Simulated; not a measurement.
# Os: stress in a strained cell

Os is deformed so: equal xy, yz and zx engineering shear strains of +2 %. What stress and forces result, by LAPW, PAW and all-electron datasets made for the crystal?

Method: DFT PBEsol, scalar-relativistic.

### 1 The system as given

Symmetry: Fm-3m, No. 225, cubic system. Conventional cell: a = 3.890 Å, b = 3.890 Å, c = 3.890 Å, α = 90.00°, β = 90.00°, γ = 90.00°. Os (site symmetry m-3m) has 12 Os at 2.75 Å as nearest neighbours.

Structure file:

```cif
data_structure
_symmetry_space_group_name_H-M 'P 1'
_symmetry_Int_Tables_number 1
_cell_length_a 2.7506
_cell_length_b 2.7506
_cell_length_c 2.7506
_cell_angle_alpha 60.000
_cell_angle_beta 60.000
_cell_angle_gamma 60.000
_cell_volume 14.72
loop_
_atom_site_label
_atom_site_type_symbol
_atom_site_fract_x
_atom_site_fract_y
_atom_site_fract_z
_atom_site_occupancy
Os1 Os 0.00000 0.00000 0.00000 1
```

### 2 After the deformation

Space group Fm-3m before, R-3m after.

### 3 LAPW, all electrons

Contents of input.yaml:

```yaml
crystal:
  lattice:
    - [0.0389, 1.96445, 1.96445]
    - [1.96445, 0.0389, 1.96445]
    - [1.96445, 1.96445, 0.0389]
  atoms:
    - { symbol: Os, position: [0.0, 0.0, 0.0] }
kpoints:
  mp_grid: { grid: [14, 14, 14] }
  band_path:
    path:
      - [0.0, 0.0, 0.0]
      - [0.5, 0.5, 0.5]
      - [0.2451701269, 0.5, 0.7548298731]
      - [-0.2451701269, 0.2451701269, 0.5]
      - [0.0, 0.0, 0.5]
      - [0.0, 0.0, 0.0]
      - [-0.3725850634, 0.0, 0.3725850634]
      - [0.0, 0.3725850634, 0.6274149366]
      - [0.0, 0.5, 0.5]
    npoints: 5
scf:
  occupations: { method: fermi_dirac, width: 0.05 }
hamiltonian:
  xc: pbesol
  pseudopotentials: { kind: all_electron, lapw: { basis_error: 0.0005 } }
output:
  forces: true
  stress: true
  eigenvalues: true
```

The run is started by

```
$ dft run input.yaml --threads 1 --pin off --max-ram 3072MiB --backend cpu --events-out ev --progress --plain --runs-dir out
```

Output, cut to the lines that bear on the results:

```text
LAPW: plane waves up to 8.933 Å⁻¹, error target 5.0e-4 eV per atom; small_component_spin mean_spin; Os in spheres of 1.362 Å, 40 of its electrons in bands, Dirac shells []
[...]
Pseudopotentials: kind: all_electron
Pseudopotential: Os, LAPW, valence charge 40, Koelling and Harmon's equation, gaussian nucleus
Functional definition: PBEsol
[...]
Crystal: 1 atoms, lattice volume = 14.712 Å³
Basis set: ecut = 304.0389657534357 eV, 169 PW (Γ), exchange–correlation at level 2
Bands: 24, of which v1, the nominal top of the filled ones, is band 20 counted from 1 (19 counted from 0)
Symmetry: 12 space group operations
Space group: R-3m (ITA 166), of the structure as read, at distance tolerance 2.5e-5 Å
k-points: 288 of 2744
[...]
SCF iter   1: F=—  HF=-469292.415556 eV  |F-HF|=—  |Δ(HF+E_count)|=         —  Δρ=2.67e-2  dr2=4.86e-2  ethr=1.21e-4  ⟨swp⟩=3.0  Hψ=43979  notcnv=0
[...]
the basis was enlarged: its passes take 156.5 KiB over the memory plan, 1 of 1 planned eigensolver slots
[...]
SCF iter   6: F=-469292.236906 eV  HF=-469292.236906 eV  |F-HF|=3.96e-8  |Δ(HF+E_count)|=   7.21e-8  Δρ=1.34e-5  dr2=2.51e-8  ethr=1.00e-9  ⟨swp⟩=2.0  Hψ=20226  notcnv=0
[...]
NSCF: frozen V_eff on 41 k-points
SCF converged after 6 iterations
Free energy (F): -469292.236906 eV
[...]
E sigma→0 (E₀):  -469292.232118 eV
Entropy (-TS):   -0.009577 eV (-9.577 meV/atom)
Fermi energy:    30.549414 eV
[...]
--- Forces (eV/Å), atoms counted from 1 ---
  atom   1  Os    -0.00000000     0.00000000     0.00000000
[...]
--- Stress (GPa, compression-positive) ---
      -19.400927      -5.132494      -5.132494
       -5.132494     -19.400927      -5.132494
       -5.132494      -5.132494     -19.400927
  P = ⅓ Tr σ = -19.4009 GPa (-194.009 kbar)
--- Band table (eV; the first three rows and the last of 288) ---
  k-point 0: bands = ["-236.6165", "-236.6165", "-236.6140", "-236.6000", "-236.6000", "-55.8236", "-16.3894", "-16.3642", "-16.3637", "-16.3637", "-16.3592", "-16.3592", "-16.3590", "-14.7877", "-14.7277", "-14.7277", "20.1560", "27.4609", "27.9392", "27.9392", "30.6555", "30.6555", [...]
[...]
```

Run time: 37 s. Hardware: 1 thread of Arm Neoverse V2, shared host; peak memory 0.54 GiB.

Result: pressure -19.40 GPa; no gap.

### 4 PAW on the default files

Contents of input.yaml:

```yaml
crystal:
  lattice:
    - [0.0389, 1.96445, 1.96445]
    - [1.96445, 0.0389, 1.96445]
    - [1.96445, 1.96445, 0.0389]
  atoms:
    - { symbol: Os, position: [0.0, 0.0, 0.0] }
kpoints:
  mp_grid: { grid: [14, 14, 14] }
scf:
  occupations: { method: fermi_dirac, width: 0.05 }
hamiltonian:
  xc: pbesol
  pseudopotentials: { kind: paw }
output:
  forces: true
  stress: true
  eigenvalues: true
  efg: { contact_densities: true }
```

The run is started by

```
$ dft run input.yaml --threads 1 --pin off --max-ram 3072MiB --backend cpu --events-out ev --progress --plain --runs-dir out
```

Output, cut to the lines that bear on the results:

```text
Os: output.efg is read without spin–orbit coupling, which moves field gradients at and beside such atoms by some per cent and up to a factor of two; PAW files take it under magnetization.noncollinear and magnetization.spin_orbit
[...]
Pseudopotentials: kind: paw
Pseudopotential: Os, paw, valence charge 16, recommended cutoff 420 eV (normal)
[... 1 set-up line as earlier in the session ...]
[...]
Crystal: 1 atoms, lattice volume = 14.712 Å³
Basis set: ecut = 420 eV, 289 PW (Γ), exchange–correlation on 40×40×40 points (8 copies of the dense FFT grid, shifted against one another)
Bands: 12, of which v1, the nominal top of the filled ones, is band 8 counted from 1 (7 counted from 0)
[... 2 set-up lines as earlier in the session ...]
k-points: 288 of 2744
[...]
SCF converged after 6 iterations
Free energy (F): -11250.849254 eV
[...]
E sigma→0 (E₀):  -11250.844465 eV
Entropy (-TS):   -0.009578 eV (-9.578 meV/atom)
Fermi energy:    24.162252 eV
[...]
--- Forces (eV/Å), atoms counted from 1 ---
  atom   1  Os     0.00000000     0.00000000     0.00000000
[...]
--- Stress (GPa, compression-positive) ---
      -19.430530      -5.134427      -5.134427
       -5.134427     -19.430530      -5.134427
       -5.134427      -5.134427     -19.430530
  P = ⅓ Tr σ = -19.4305 GPa (-194.305 kbar)
--- PAW observables at the nuclei: V_zz in 10²¹ V/m², potentials from the cell's mean, atoms counted from 1 ---
  atom   1  Os V_zz =    +5.086580   η = 0.0000   by run symmetry: allowed
            electrostatic potential = -15468.063206 V   contact ρ = 10298577.186566 e/Å³
--- Band table (eV; the first three rows and the last of 288) ---
  k-point 0: bands = ["-62.2093", "-21.1748", "-21.1152", "-21.1152", "13.7625", "21.0724", "21.5505", "21.5505", "24.2675", "24.2675", "37.5809", "42.4491"]
[...]
```

It took 4.2 s on 1 thread of Arm Neoverse V2, shared host; peak memory 0.36 GiB.

Read from it: pressure -19.43 GPa; no gap; Vzz Os 5.09 (η = 0.00) (10²¹ V/m²).

### 5 Datasets made for this crystal

Changes to input.yaml since step 4:

```diff
@@ -13,3 +13,3 @@
   xc: pbesol
-  pseudopotentials: { kind: paw }
+  pseudopotentials: { kind: all_electron, datasets: crystal }
 output:
```

The run is started by

```
$ dft run input.yaml --threads 1 --pin off --max-ram 3072MiB --backend cpu --events-out ev --progress --plain --runs-dir out
```

Output, cut to the lines that bear on the results:

```text
[...]
Os: output.efg is read without spin–orbit coupling, which moves field gradients at and beside such atoms by some per cent and up to a factor of two; PAW files take it under magnetization.noncollinear and magnetization.spin_orbit
[...]
[... 1 set-up line as earlier in the session ...]
Pseudopotential: Os, paw, valence charge 30, recommended cutoff 300 eV (normal), Koelling and Harmon's equation, gaussian nucleus
[... 1 set-up line as earlier in the session ...]
[...]
Crystal: 1 atoms, lattice volume = 14.712 Å³
Basis set: ecut = 300 eV, 169 PW (Γ), exchange–correlation on 32×32×32 points (8 copies of the dense FFT grid, shifted against one another)
Bands: 8, of which v1, the nominal top of the filled ones, is band 4 counted from 1 (3 counted from 0)
[... 2 set-up lines as earlier in the session ...]
k-points: 288 of 2744
[...]
Fermi energy:    30.549479 eV
[...]
  The terms above E_closure are by the made datasets' own strengths, without shells solved beside the bands.
--- Forces (eV/Å), atoms counted from 1 ---
  atom   1  Os     0.00000000     0.00000000    -0.00000000
[...]
--- Stress (GPa, compression-positive) ---
      -19.400062      -5.132266      -5.132266
       -5.132266     -19.400062      -5.132266
       -5.132266      -5.132266     -19.400062
  P = ⅓ Tr σ = -19.4001 GPa (-194.001 kbar)
  It holds what live shells' own plane waves past their cutoff add
--- PAW observables at the nuclei: V_zz in 10²¹ V/m², potentials from the cell's mean, atoms counted from 1 ---
  atom   1  Os V_zz =    +5.141848   η = 0.0000   by run symmetry: allowed
            electrostatic potential = -15465.207868 V   contact ρ = 10292924.037971 e/Å³
--- Band table (eV; the first three rows and the last of 288) ---
  k-point 0: bands = ["20.1560", "27.4610", "27.9393", "27.9393", "30.6555", "30.6555", "43.9575"]
[...]
```

It took 12 s on 1 thread of Arm Neoverse V2, shared host; peak memory 0.49 GiB.

Read from it: pressure -19.40 GPa; no gap; Vzz Os 5.14 (η = 0.00) (10²¹ V/m²).

### 6 Side by side

Stress (GPa, compression positive):

```
          method      xx      yy      zz     yz     xz     xy
            LAPW  -19.40  -19.40  -19.40  -5.13  -5.13  -5.13
             PAW  -19.43  -19.43  -19.43  -5.13  -5.13  -5.13
crystal datasets  -19.40  -19.40  -19.40  -5.13  -5.13  -5.13
```

| method | pressure (GPa) | Vzz Os (10²¹ V/m²) | SCF cycles, all passes |
| --- | --- | --- | --- |
| LAPW | -19.40 | – | 6 |
| PAW | -19.43 | 5.09 | 6 |
| crystal datasets | -19.40 | 5.14 | 7 |

### 7 Summary of results

```
                                 quantity                                                 value
                                 pressure  LAPW -19.40, PAW -19.43, crystal datasets -19.40 GPa
largest shear or deviatoric stress (LAPW)                                              5.13 GPa
```

What this shows: The largest part of the stress beyond the pressure is 5.13 GPa in size. No run of the undeformed cell stands beside it, so the pressure holds what the given cell had before the change. PAW: stress within 0.03 GPa of LAPW. Crystal datasets: stress within 0.01 GPa of LAPW. Spin-orbit coupling is left out, though the cell holds Os; in elements this heavy it can shift bands and gaps by tenths of an eV.
